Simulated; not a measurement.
**Ga2AsP: element swaps in one structure**

Aim: put other elements on the sites of Ga2AsP (Ga → V), relax each crystal within the symmetry of the start, and see how size, gap and stability follow.

Computed with an electronic-structure code (DFT PBEsol, scalar-relativistic, plane waves, PAW, unless a step's input says otherwise).

1 further run of the same task is left out (set aside as unsound or not needed).

### Step 1. The structure to begin with

It takes space group R3m (No. 160, trigonal). The conventional cell has a = 3.922 Å, b = 3.922 Å, c = 19.226 Å, α = 90.00°, β = 90.00°, γ = 120.00°. Ga (site symmetry 3m) is surrounded by 3 P at 2.39 Å and 1 As at 2.45 Å. Ga (site symmetry 3m) is surrounded by 1 P at 2.36 Å and 3 As at 2.42 Å. Around P (site symmetry 3m) lie 4 Ga at 2.36 to 2.39 Å. Around As (site symmetry 3m) lie 4 Ga at 2.42 to 2.45 Å.

As a file:

```cif
data_structure
_symmetry_space_group_name_H-M 'P 1'
_symmetry_Int_Tables_number 1
_cell_length_a 6.7969
_cell_length_b 6.7969
_cell_length_c 6.7969
_cell_angle_alpha 33.539
_cell_angle_beta 33.539
_cell_angle_gamma 33.539
_cell_volume 85.38
loop_
_atom_site_label
_atom_site_type_symbol
_atom_site_fract_x
_atom_site_fract_y
_atom_site_fract_z
_atom_site_occupancy
Ga1 Ga 0.99750 0.99750 0.99750 1
Ga2 Ga 0.50258 0.50258 0.50258 1
P1 P 0.62511 0.62511 0.62511 1
As1 As 0.12481 0.12481 0.12481 1
```

It goes back to an entry of the Materials Project, which need not be the stable form.

This cell was relaxed beforehand with the same method: volume 21.34 Å³/atom, gap on the mesh 0.96 eV.

### Step 2. The substitution Ga → V

The start of V2AsP: fractional positions of relaxed Ga2AsP, cell scaled by 1.086, a guess from tabulated radii. Atoms that may carry a moment start with parallel spins.

### Step 3. A first look at the start (V2AsP)

The input, input.yaml:

```yaml
crystal:
  lattice:
    - [2.1299482228, 1.2297261798, 6.9604740748]
    - [-2.1299482228, 1.2297261798, 6.9604740748]
    - [0.0, -2.4594523596, 6.9604740748]
  atoms:
    - { symbol: V, position: [0.9975033826, 0.9975033826, 0.9975033826], spin: 2.0 }
    - { symbol: V, position: [0.502578639, 0.502578639, 0.502578639], spin: 2.0 }
    - { symbol: P, position: [0.6251109483, 0.6251109483, 0.6251109483] }
    - { symbol: As, position: [0.1248070201, 0.1248070201, 0.1248070201] }
basis:
  ecutwfc: 420
kpoints:
  mp_grid: { grid: [6, 6, 6] }
hamiltonian:
  xc: pbesol
scf:
  occupations: { method: gaussian, width: 0.1 }
  lower_state_search: "off"
output:
  forces: true
  stress: true
  eigenvalues: true
  populations: true
magnetization:
  spin_polarized: true
```

The run is started by

```console
> dft run input.yaml --threads 1 --pin off --max-ram 2560MiB --backend cpu --events-out ev --progress --plain --runs-dir out
```

Standard output (excerpt; [...] marks lines left out):

```text
Warning: RAYON_NUM_THREADS=1 ignored (pool sized by the plan → 1); use --threads N
[...]
Pseudopotentials: kind: paw
Pseudopotential: V, paw, valence charge 13, recommended cutoff 420 eV (normal), V.paw
Pseudopotential: P, paw, valence charge 5, recommended cutoff 420 eV (normal), P.paw
Pseudopotential: As, paw, valence charge 15, recommended cutoff 420 eV (normal), As.paw
Functional definition: PBEsol
[...]
Crystal: 4 atoms, lattice volume = 109.387 Å³
Basis set: ecut = 420 eV, 2135 PW (Γ), FFT grids on a1−a3, a2−a3, a3, exchange–correlation on 60×60×100 points (8 copies of the dense FFT grid, shifted against one another)
Bands: 30, of which v1, the nominal top of the filled ones, is band 23 counted from 1 (22 counted from 0)
Symmetry: 6 space group operations
Space group: R3m (ITA 160), of the structure as read, at distance tolerance 4.8e-5 Å
Magnetic group: BNS 160.65 (UNI 1295), of the structure as read, at distance tolerance 4.8e-5 Å
k-points: 32 of 216 (time reversal used)
[...]
Starting moments: Σ|m| = 4 μB on 2 of 4 sites
[...]
SCF iter   1: F=—  HF=-11321.536242 eV  |F-HF|=—  |Δ(HF+E_count)|=         —  Δρ=2.36e-2 (↑2.36e-2 ↓2.09e-2)  dr2=2.05e0  dr2_m=1.83e-1  M=4.000 μB ∫|m|=4.558 μB  β_m=1.00  ethr=3.10e-3  ⟨swp⟩=6.0  Hψ=7371  notcnv=0
[...]
spin=Collinear: Kerker preconditioning applied to the charge; magnetization (m = ρ↑ − ρ↓) channel mixes plain (no charge-response kernel on spin).
[...]
SCF iter  20: F=-11321.603184 eV  HF=-11321.603184 eV  |F-HF|=4.49e-8  |Δ(HF+E_count)|=   2.10e-9  Δρ=4.28e-6 (↑4.28e-6 ↓5.04e-7)  dr2=4.89e-8  dr2_m=4.01e-9  M=4.000 μB ∫|m|=5.149 μB  ethr=2.17e-10  ⟨swp⟩=2.4  Hψ=5559  notcnv=0
[...]
SCF converged after 20 iterations
Magnetization: 4.0000 μB (25.0000 up, 21.0000 down)
Absolute magnetization: 5.1429 μB (∫|ρ↑−ρ↓|, with the PAW one-centre terms)
Spin contamination: 0.1981 ħ² per cell (⟨S²⟩ above its minimum at these occupations)
Per-site moments (μB) at R_I (Å): [(1.998756835345026, 1.0688546739718476), (1.9128197633303439, 1.055442665732431), (-0.2219729890712092, 1.055442665732431), (-0.20951915515906305, 1.0843312842786357)]
Free energy (F): -11321.603184 eV
[...]
E sigma→0 (E₀):  -11321.595572 eV
Entropy (-TS):   -0.015224 eV (-3.806 meV/atom)
Fermi energy:    5.479061 eV
[...]
--- Forces (eV/Å), atoms counted from 1 ---
  atom   1  V      0.00000000    -0.00000000    -0.18515344
  atom   2  V      0.00000000    -0.00000000     0.21421972
  atom   3  P     -0.00000000     0.00000000    -0.08382542
  atom   4  As     0.00000000     0.00000000     0.05476758
[...]
--- Stress (GPa, compression-positive) ---
      -13.593254      -0.000000      -0.000000
       -0.000000     -13.593254      -0.000000
       -0.000000      -0.000000     -13.631277
  P = ⅓ Tr σ = -13.6059 GPa (-136.059 kbar)
--- Band table (eV; the first three rows and the last of 64) ---
[...]
--- Löwdin populations: 4 sites ---
  site symbol       q [e]    m [muB]
     0      V     12.2220     2.4720
     1      V     12.2241     2.3790
     2      P      5.6834    -0.4595
     3     As     15.6897    -0.4580
  spilling = 0.003931 (of n_electrons = 46.000000)
```

Wall time 18 s (1 thread of Intel Xeon 6975P-C (Granite Rapids), shared host); peak memory 0.49 GiB.

Site by site:

| atom | moment in the atom's sphere (μB) | Löwdin electrons |
| --- | --- | --- |
| V1 | 2.00 | 12.22 |
| V2 | 1.91 | 12.22 |
| P3 | -0.22 | 5.68 |
| As4 | -0.21 | 15.69 |

The Löwdin counts miss 0.18 of the 46 electrons, which the atomic orbitals do not span, so they are no charges.

The probe gives pressure -13.6 GPa, largest force 0.21 eV/Å, gap on this mesh none (metal). Stress or forces are large, so a loose relaxation on a coarse mesh comes first.

### Step 4. Coarse relaxation (V2AsP)

The input, input.yaml:

```yaml
crystal:
  lattice:
    - [2.1299482228, 1.2297261798, 6.9604740748]
    - [-2.1299482228, 1.2297261798, 6.9604740748]
    - [0.0, -2.4594523596, 6.9604740748]
  atoms:
    - { symbol: V, position: [0.9975033826, 0.9975033826, 0.9975033826], spin: 2.2 }
    - { symbol: V, position: [0.502578639, 0.502578639, 0.502578639], spin: 2.1 }
    - { symbol: P, position: [0.6251109483, 0.6251109483, 0.6251109483], spin: -0.24 }
    - { symbol: As, position: [0.1248070201, 0.1248070201, 0.1248070201], spin: -0.23 }
basis:
  ecutwfc: 420
kpoints:
  mp_grid: { grid: [6, 6, 6] }
hamiltonian:
  xc: pbesol
scf:
  occupations: { method: gaussian, width: 0.1 }
output:
  forces: true
  stress: true
  eigenvalues: true
  populations: true
magnetization:
  spin_polarized: true
relax:
  adjacent_minimum: "off"
  f_tol: 0.05
  max_steps: 60
  cell: { stress_tol: 0.5 }
```

The run is started by

```console
> dft run input.yaml --threads 1 --pin off --max-ram 2560MiB --backend cpu --events-out ev --progress --plain --runs-dir out
```

Standard output:

```text
Warning: RAYON_NUM_THREADS=1 ignored (pool sized by the plan → 1); use --threads N
basis.fft_grid_basis auto: the FFT boxes are laid along the combinations [[1, 0, -1], [0, 1, -1], [0, 0, 1]] of the cell's own vectors, 4.260, 4.260 and 7.382 Å long. The dense box has 30×30×50 points. Along the cell's own vectors, as sized, it would have 50×50×50, 2.78 times as many. Of the 6 symmetry operations that the crystal satisfies within crystal.symmetry.tolerance (time reversal apart; of a slab, those that keep its plane) the dense box along the cell's own vectors carries 6, and the one as laid loses 4 of those. basis.fft_grid_basis: typed keeps the cell's own vectors: state it where this run's energies or levels are differenced outside the engine with another run's, or held beside a run that keeps those vectors.
Engine: dft, x86_64-unknown-linux-gnu
[... 5 set-up lines as earlier in the session ...]
  exchange = pbesol_x
  correlation = pbesol_c
Crystal: 4 atoms, lattice volume = 109.387 Å³
Basis set: ecut = 420 eV, 2135 PW (Γ), FFT grids on a1−a3, a2−a3, a3, exchange–correlation on 60×60×100 points (8 copies of the dense FFT grid, shifted against one another)
Bands: 31, of which v1, the nominal top of the filled ones, is band 23 counted from 1 (22 counted from 0)
[... 2 set-up lines as earlier in the session ...]
Magnetic group: BNS 160.65 (UNI 1295), of the structure as read, at distance tolerance 4.8e-5 Å
k-points: 32 of 216 (time reversal used)
Non-local potential: V, projectors of the file, l = 0: 3, l = 1: 2, l = 2: 3, l = 3: 1
Non-local potential: P, projectors of the file, l = 0: 2, l = 1: 2, l = 2: 2
Non-local potential: As, projectors of the file, l = 0: 2, l = 1: 2, l = 2: 3, l = 3: 1
PAW form: soft (Blöchl's): semilocal exchange-correlation on the pseudo side does not see the compensation charge
PAW frozen core: V, regenerated for the run's functional, and the local potential with it (the file was generated under x = pbe(κ = 0.804, μ = 0.2195149727645171), c = pbe(β = 0.06672455060314922))
PAW frozen core: P, regenerated for the run's functional, and the local potential with it (the file was generated under x = pbe(κ = 0.804, μ = 0.2195149727645171), c = pbe(β = 0.06672455060314922))
PAW frozen core: As, regenerated for the run's functional, and the local potential with it (the file was generated under x = pbe(κ = 0.804, μ = 0.2195149727645171), c = pbe(β = 0.06672455060314922))
PAW one-centre angular grid: V, 590 points (default); XC on 64 Gauss nodes
PAW one-centre angular grid: P, 110 points (default); XC on 64 Gauss nodes
PAW one-centre angular grid: As, 590 points (default); XC on 64 Gauss nodes
Initial density: superposition of atomic densities (chi_scale 0.1, normalization cell)
Starting moments: Σ|m| = 4.77 μB on 4 of 4 sites
Initial wavefunctions: pseudopotential atomic-orbital guess
Functional: x = pbesol(κ = 0.804, μ = 0.12345679012345678), c = pbesol(β = 0.046)
iter 1 solved again at ethr=2.35e-3 eV; its pass at ethr=3.10e-3 eV (dr2=1.08e0 eV) is discarded
SCF iter   1: F=—  HF=-11318.523745 eV  |F-HF|=—  |Δ(HF+E_count)|=         —  Δρ=1.59e-2 (↑1.59e-2 ↓1.51e-2)  dr2=1.09e0  dr2_m=4.86e-2  M=4.000 μB ∫|m|=4.738 μB  β_m=0.30  ethr=2.35e-3  ⟨swp⟩=1.1  Hψ=10078  notcnv=0
Mixer restart at iter 1: flushing history
preconditioner: auto → Kerker (q_TF=auto, 2.362 Å⁻¹)  [metal: Δε(μ)=0.009 eV  Ē_g=5.073 eV  σ=0.100 eV  W_gap=0.05  n_scr=28 (ndim 8)  ℏωp=15.9 eV  f_vac=0.000  D(μ)=6.34/eV (n_scr^D=60)]
spin=Collinear: Kerker preconditioning applied to the charge; magnetization (m = ρ↑ − ρ↓) channel mixes plain (no charge-response kernel on spin).
SCF iter   2: F=—  HF=-11320.122297 eV  |F-HF|=—  |Δ(HF+E_count)|=    1.60e0  Δρ=1.31e-2 (↑1.31e-2 ↓1.22e-2)  dr2=7.20e-1  dr2_m=3.83e-2  M=4.000 μB ∫|m|=4.809 μB  β_m=0.58  ethr=2.35e-3  ⟨swp⟩=2.0  Hψ=2461  notcnv=0
SCF iter   3: F=—  HF=-11321.607714 eV  |F-HF|=—  |Δ(HF+E_count)|=    1.49e0  Δρ=3.84e-3 (↑3.84e-3 ↓3.47e-3)  dr2=8.40e-2  dr2_m=2.42e-3  M=4.000 μB ∫|m|=5.037 μB  β_m=0.67  ethr=1.56e-3  ⟨swp⟩=2.1  Hψ=3103  notcnv=0  defer=2
SCF iter   4: F=—  HF=-11321.571471 eV  |F-HF|=—  |Δ(HF+E_count)|=         —  Δρ=2.13e-3 (↑2.13e-3 ↓1.46e-3)  dr2=1.69e-2  dr2_m=1.16e-3  M=4.000 μB ∫|m|=5.157 μB  β_m=0.67  ethr=1.83e-4  ⟨swp⟩=2.0  Hψ=3296  notcnv=0  defer=24
Mixer restart at iter 4: flushing history
SCF iter   5: F=—  HF=-11321.597298 eV  |F-HF|=—  |Δ(HF+E_count)|=   2.58e-2  Δρ=1.19e-3 (↑1.19e-3 ↓9.65e-4)  dr2=5.40e-3  dr2_m=2.61e-4  M=4.000 μB ∫|m|=5.150 μB  β_m=0.84  ethr=3.67e-5  ⟨swp⟩=2.1  Hψ=2477  notcnv=0  defer=14
SCF iter   6: F=—  HF=-11321.602735 eV  |F-HF|=—  |Δ(HF+E_count)|=   5.44e-3  Δρ=6.09e-4 (↑6.09e-4 ↓3.88e-4)  dr2=1.40e-3  dr2_m=6.32e-5  M=4.000 μB ∫|m|=5.153 μB  β_m=0.80  ethr=1.17e-5  ⟨swp⟩=2.0  Hψ=3658  notcnv=0  defer=24
SCF iter   7: F=—  HF=-11321.603025 eV  |F-HF|=—  |Δ(HF+E_count)|=   2.90e-4  Δρ=3.65e-4 (↑3.65e-4 ↓1.60e-4)  dr2=3.45e-4  dr2_m=3.03e-5  M=4.000 μB ∫|m|=5.148 μB  β_m=0.84  ethr=3.05e-6  ⟨swp⟩=2.0  Hψ=3084  notcnv=0  defer=24
SCF iter   8: F=—  HF=-11321.603156 eV  |F-HF|=—  |Δ(HF+E_count)|=   1.31e-4  Δρ=1.62e-4 (↑1.62e-4 ↓7.41e-5)  dr2=7.26e-5  dr2_m=4.91e-6  M=4.000 μB ∫|m|=5.149 μB  β_m=0.81  ethr=7.49e-7  ⟨swp⟩=2.4  Hψ=3010  notcnv=0  defer=24
SCF iter   9: F=—  HF=-11321.603175 eV  |F-HF|=—  |Δ(HF+E_count)|=   1.84e-5  Δρ=1.17e-4 (↑1.17e-4 ↓4.17e-5)  dr2=2.53e-5  dr2_m=2.96e-6  M=4.000 μB ∫|m|=5.150 μB  β_m=0.80  ethr=1.58e-7  ⟨swp⟩=2.0  Hψ=3239  notcnv=0  defer=24
SCF iter  10: F=—  HF=-11321.603183 eV  |F-HF|=—  |Δ(HF+E_count)|=   8.55e-6  Δρ=4.48e-5 (↑4.48e-5 ↓2.03e-5)  dr2=5.72e-6  dr2_m=2.95e-7  M=4.000 μB ∫|m|=5.150 μB  β_m=0.90  ethr=5.49e-8  ⟨swp⟩=2.4  Hψ=2910  notcnv=0  defer=24
SCF iter  11: F=—  HF=-11321.603184 eV  |F-HF|=—  |Δ(HF+E_count)|=   1.02e-6  Δρ=2.06e-5 (↑2.06e-5 ↓7.13e-6)  dr2=9.67e-7  dr2_m=6.76e-8  M=4.000 μB ∫|m|=5.149 μB  β_m=0.81  ethr=1.24e-8  ⟨swp⟩=2.0  Hψ=3293  notcnv=0  defer=24
SCF iter  12: F=—  HF=-11321.603184 eV  |F-HF|=—  |Δ(HF+E_count)|=   2.29e-8  Δρ=5.75e-6 (↑5.75e-6 ↓4.14e-6)  dr2=1.84e-7  dr2_m=4.09e-9  M=4.000 μB ∫|m|=5.149 μB  β_m=0.90  ethr=2.10e-9  ⟨swp⟩=2.0  Hψ=2944  notcnv=0  defer=24
SCF iter  13: F=—  HF=-11321.603184 eV  |F-HF|=—  |Δ(HF+E_count)|=   4.53e-8  Δρ=5.54e-6 (↑5.54e-6 ↓1.50e-6)  dr2=7.94e-8  dr2_m=7.95e-9  M=4.000 μB ∫|m|=5.149 μB  β_m=0.95  ethr=4.01e-10  ⟨swp⟩=2.0  Hψ=2951  notcnv=0  defer=24
SCF iter  14: F=-11321.603184 eV  HF=-11321.603184 eV  |F-HF|=6.57e-9  |Δ(HF+E_count)|=   7.36e-9  Δρ=2.27e-6 (↑2.27e-6 ↓6.75e-7)  dr2=1.30e-8  dr2_m=1.13e-9  M=4.000 μB ∫|m|=5.149 μB  ethr=1.73e-10  ⟨swp⟩=5.3  Hψ=8003  notcnv=0
SCF 1 converged in 14 iterations: F = -11321.603184 eV  dr2 = 1.30e-8
relax step   1: F+E_penalty+E_count = -11321.60318413 eV  Δ(F+E_penalty+E_count) = +0.000e0 eV  max|allowed force component| = 2.142e-1 eV/Å  Δτ_max = 0.0000 Å  P = -13.606 GPa  Ω = 109.387 Å³  (14 SCF iters, dr2 threshold 1.00e-7 eV, accepted)
[... 20 lines left out ...]
relax step   2: F+E_penalty+E_count = -11322.71317266 eV  Δ(F+E_penalty+E_count) = -1.110e0 eV  max|allowed force component| = 2.164e-1 eV/Å  Δτ_max = 0.0087 Å  P = -8.814 GPa  Ω = 94.178 Å³  energy of the carried Pulay correction = +1.942e-3 eV  (11 SCF iters, dr2 threshold 4.00e-7 eV, accepted)
[... 19 lines left out ...]
relax step   3: F+E_penalty+E_count = -11323.08687201 eV  Δ(F+E_penalty+E_count) = -3.737e-1 eV  max|allowed force component| = 1.408e-1 eV/Å  Δτ_max = 0.0355 Å  P = +1.025 GPa  Ω = 80.516 Å³  energy of the carried Pulay correction = +3.954e-3 eV  (13 SCF iters, dr2 threshold 4.00e-7 eV, accepted)
[... 16 lines left out ...]
relax step   4: F+E_penalty+E_count = -11323.09232236 eV  Δ(F+E_penalty+E_count) = -5.450e-3 eV  max|allowed force component| = 3.882e-2 eV/Å  Δτ_max = 0.0169 Å  P = +0.008 GPa  Ω = 81.628 Å³  energy of the carried Pulay correction = +3.779e-3 eV  (10 SCF iters, dr2 threshold 4.00e-7 eV, accepted)
[... 16 lines left out ...]
relax step   5: F+E_penalty+E_count = -11323.08927835 eV  Δ(F+E_penalty+E_count) = +3.044e-3 eV  max|allowed force component| = 3.837e-2 eV/Å  Δτ_max = 0.0000 Å  P = +0.000 GPa  Ω = 81.628 Å³  stress off target by 5.96e-2 GPa  SCF on the basis re-selected at this cell (its energy is not comparable with the rows above)  (11 SCF iters)
basis re-selected at this cell: Δ(F+E_penalty+E_count) = +3.044e-3 eV, ΔP = -0.008 GPa vs the last step (what re-selecting the basis moved, of the pressure what is left beyond the Pulay correction that the steps carried, after the strain that the cell walked since its last selection, with what the two solves' SCF thresholds leave and, on support functions, any second-order correction that the steps lacked; it is no measure of the basis error at this ecutwfc). The dense FFT grid was sized anew with the basis: this SCF ran on 27×27×45 points, the steps before it on 30×30×50, so part of this shift can come from that change (see relax.cell in the input reference). This SCF's stress stands 5.96e-2 GPa from its target on what of the cell is left free (relax.cell.stress_tol is 5.00e-1 GPa) and its largest allowed force component is 3.84e-2 eV/Å (relax.f_tol is 5.00e-2 eV/Å): within both
SCF converged after 11 iterations
Magnetization: 3.7094 μB (24.8547 up, 21.1453 down)
Absolute magnetization: 4.2062 μB (∫|ρ↑−ρ↓|, with the PAW one-centre terms)
Spin contamination: 0.0779 ħ² per cell (⟨S²⟩ above its minimum at these occupations)
Per-site moments (μB) at R_I (Å): [(1.5814828188680252, 0.9600306516508172), (1.5298432030314681, 0.954520484462839), (-0.08562364153927192, 0.954520484462839), (-0.10074198867637991, 0.9946554412820823)]
Free energy (F): -11323.089278 eV
Harris-Foulkes:  -11323.089278 eV  (|F-HF|=2.93e-10)
Internal energy: -11323.067715 eV  (E = F + TS)
E sigma→0 (E₀):  -11323.078497 eV
Entropy (-TS):   -0.021563 eV (-5.391 meV/atom)
Fermi energy:    9.004519 eV
--- Per-component energies (eV) ---
  E_band       = -715.528343
  E_kinetic    = 844.660378
  E_local      = -4941.057859  (includes V_loc(G=0)·N_el)
  E_nonlocal   = -714.858268
  E_hartree    = 2369.540507
  E_xc         = -395.904644
  E_vxc        = -465.912074  (∫ρ·V_xc dr)
  E_paw        = -4524.310255  (= ΣΔE_a)
  E_vpaw       = -177.442408  (= ΣTr[D̂ρ^β])
  E_aug_tail   = 0.000519  (compensation charges beyond the density's cutoff)
  E_ewald      = -3962.449978
  E_core_change = 1.311883  (= ΣΔE_core)
  E_smearing   = -0.021563  (= −TS)
  E_closure    = 0.000000  (closes the sum)
  Σ components = -11323.089278   (vs F -11323.089278, Δ=0.00e0)
--- Forces (eV/Å), atoms counted from 1 ---
  atom   1  V      0.00000000     0.00000000    -0.00281212
  atom   2  V      0.00000000     0.00000000     0.03837116
  atom   3  P      0.00000000     0.00000000    -0.02722358
  atom   4  As     0.00000000    -0.00000000    -0.00833551
  max |Σ_I F_I| component: 4.69e-8 eV/Å
--- Stress (GPa, compression-positive) ---
       -0.029131       0.000000       0.000000
        0.000000      -0.029131       0.000000
        0.000000       0.000000       0.059585
  P = ⅓ Tr σ = 0.0004 GPa (0.004 kbar)
--- Band table (eV; the first three rows and the last of 64) ---
  k-point 0 ↑: bands = ["-55.5116", "-55.4825", "-29.5109", "-29.5109", "-29.5028", "-29.4797", "-29.4671", "-29.4671", "-25.7515", "-25.7515", "-25.7514", "-25.7469", "-25.7469", "-2.4678", "-1.1201", "4.5653", "6.1025", "6.1025", "6.2410", "6.6729", "6.6729", "8.5959", "8.5959", "8.8720", "8.8720", "9.1814", "11.8477", "11.8477", "12.9393", "13.6170", "13.7888"]
[... 3 lines left out ...]
--- Relaxed structure (4 steps of the walk, 4 accepted, 1 SCFs on fresh bases) ---
  F+E_penalty+E_count = -11323.08927835 eV   max|allowed force component| = 3.837e-2 eV/Å   (the final SCF, on the basis selected at the relaxed cell)
  cell:  # Å, volume = 81.6283 Å³
    - [1.9289623263879414, 1.113686918396725, 6.33289964000367]
    - [-1.9289623263879414, 1.113686918396725, 6.33289964000367]
    - [-3.894289553327075e-17, -2.22737383679345, 6.33289964000367]
  atoms:
    - { symbol: V, position: [0.9955244214966786, 0.9955244214966786, 0.9955244214966786] }
    - { symbol: V, position: [0.5048758247216119, 0.5048758247216119, 0.5048758247216119] }
    - { symbol: P, position: [0.6266730626790995, 0.6266730626790995, 0.6266730626790995] }
    - { symbol: As, position: [0.12292668110260989, 0.12292668110260989, 0.12292668110260989] }
--- Löwdin populations: 4 sites ---
  site symbol       q [e]    m [muB]
     0      V     12.3812     2.1120
     1      V     12.3552     2.0401
     2      P      5.4921    -0.2669
     3     As     15.5410    -0.2716
  spilling = 0.005010 (of n_electrons = 46.000000)
```

Run time: 69 s. Hardware: 1 thread of Intel Xeon 6975P-C (Granite Rapids), shared host; peak memory 0.56 GiB.

Step by step:

```csv
step,E - E(step 1) (eV/cell),largest force component (eV/Å),pressure (GPa),volume (Å³)
1,0.0000,0.2142,-13.61,109.39
2,-1.1100,0.2164,-8.81,94.18
3,-1.4837,0.1408,1.03,80.52
4,-1.4891,0.0388,0.01,81.63
5,-1.4861,0.0384,0.00,81.63
```

Step 1 is the start. Step 5 repeats the geometry before it on a plane-wave basis chosen anew for that cell, so its energy need not be comparable with the rows above.

Lengths and angles in the start's conventional setting:

|  | before | after | change |
| --- | --- | --- | --- |
| a (Å) | 4.260 | 3.858 | -9.4 % |
| b (Å) | 4.260 | 3.858 | -9.4 % |
| c (Å) | 20.881 | 18.999 | -9.0 % |
| volume (Å³/atom) | 27.35 | 20.41 | -25.4 % |
| shortest distance (Å) | 2.559 | 2.314 | -9.6 % |
| space group (0.01 Å) | R3m | R3m | same |

The run keeps the 6 symmetry operations of the start, so it could not have lowered the symmetry.

Site by site:

| atom | moment in the atom's sphere (μB) | Löwdin electrons |
| --- | --- | --- |
| V1 | 1.58 | 12.38 |
| V2 | 1.53 | 12.36 |
| P3 | -0.09 | 5.49 |
| As4 | -0.10 | 15.54 |

The Löwdin counts miss 0.23 of the 46 electrons, which the atomic orbitals do not span, so they are no charges.

[end of part 1 of 2]
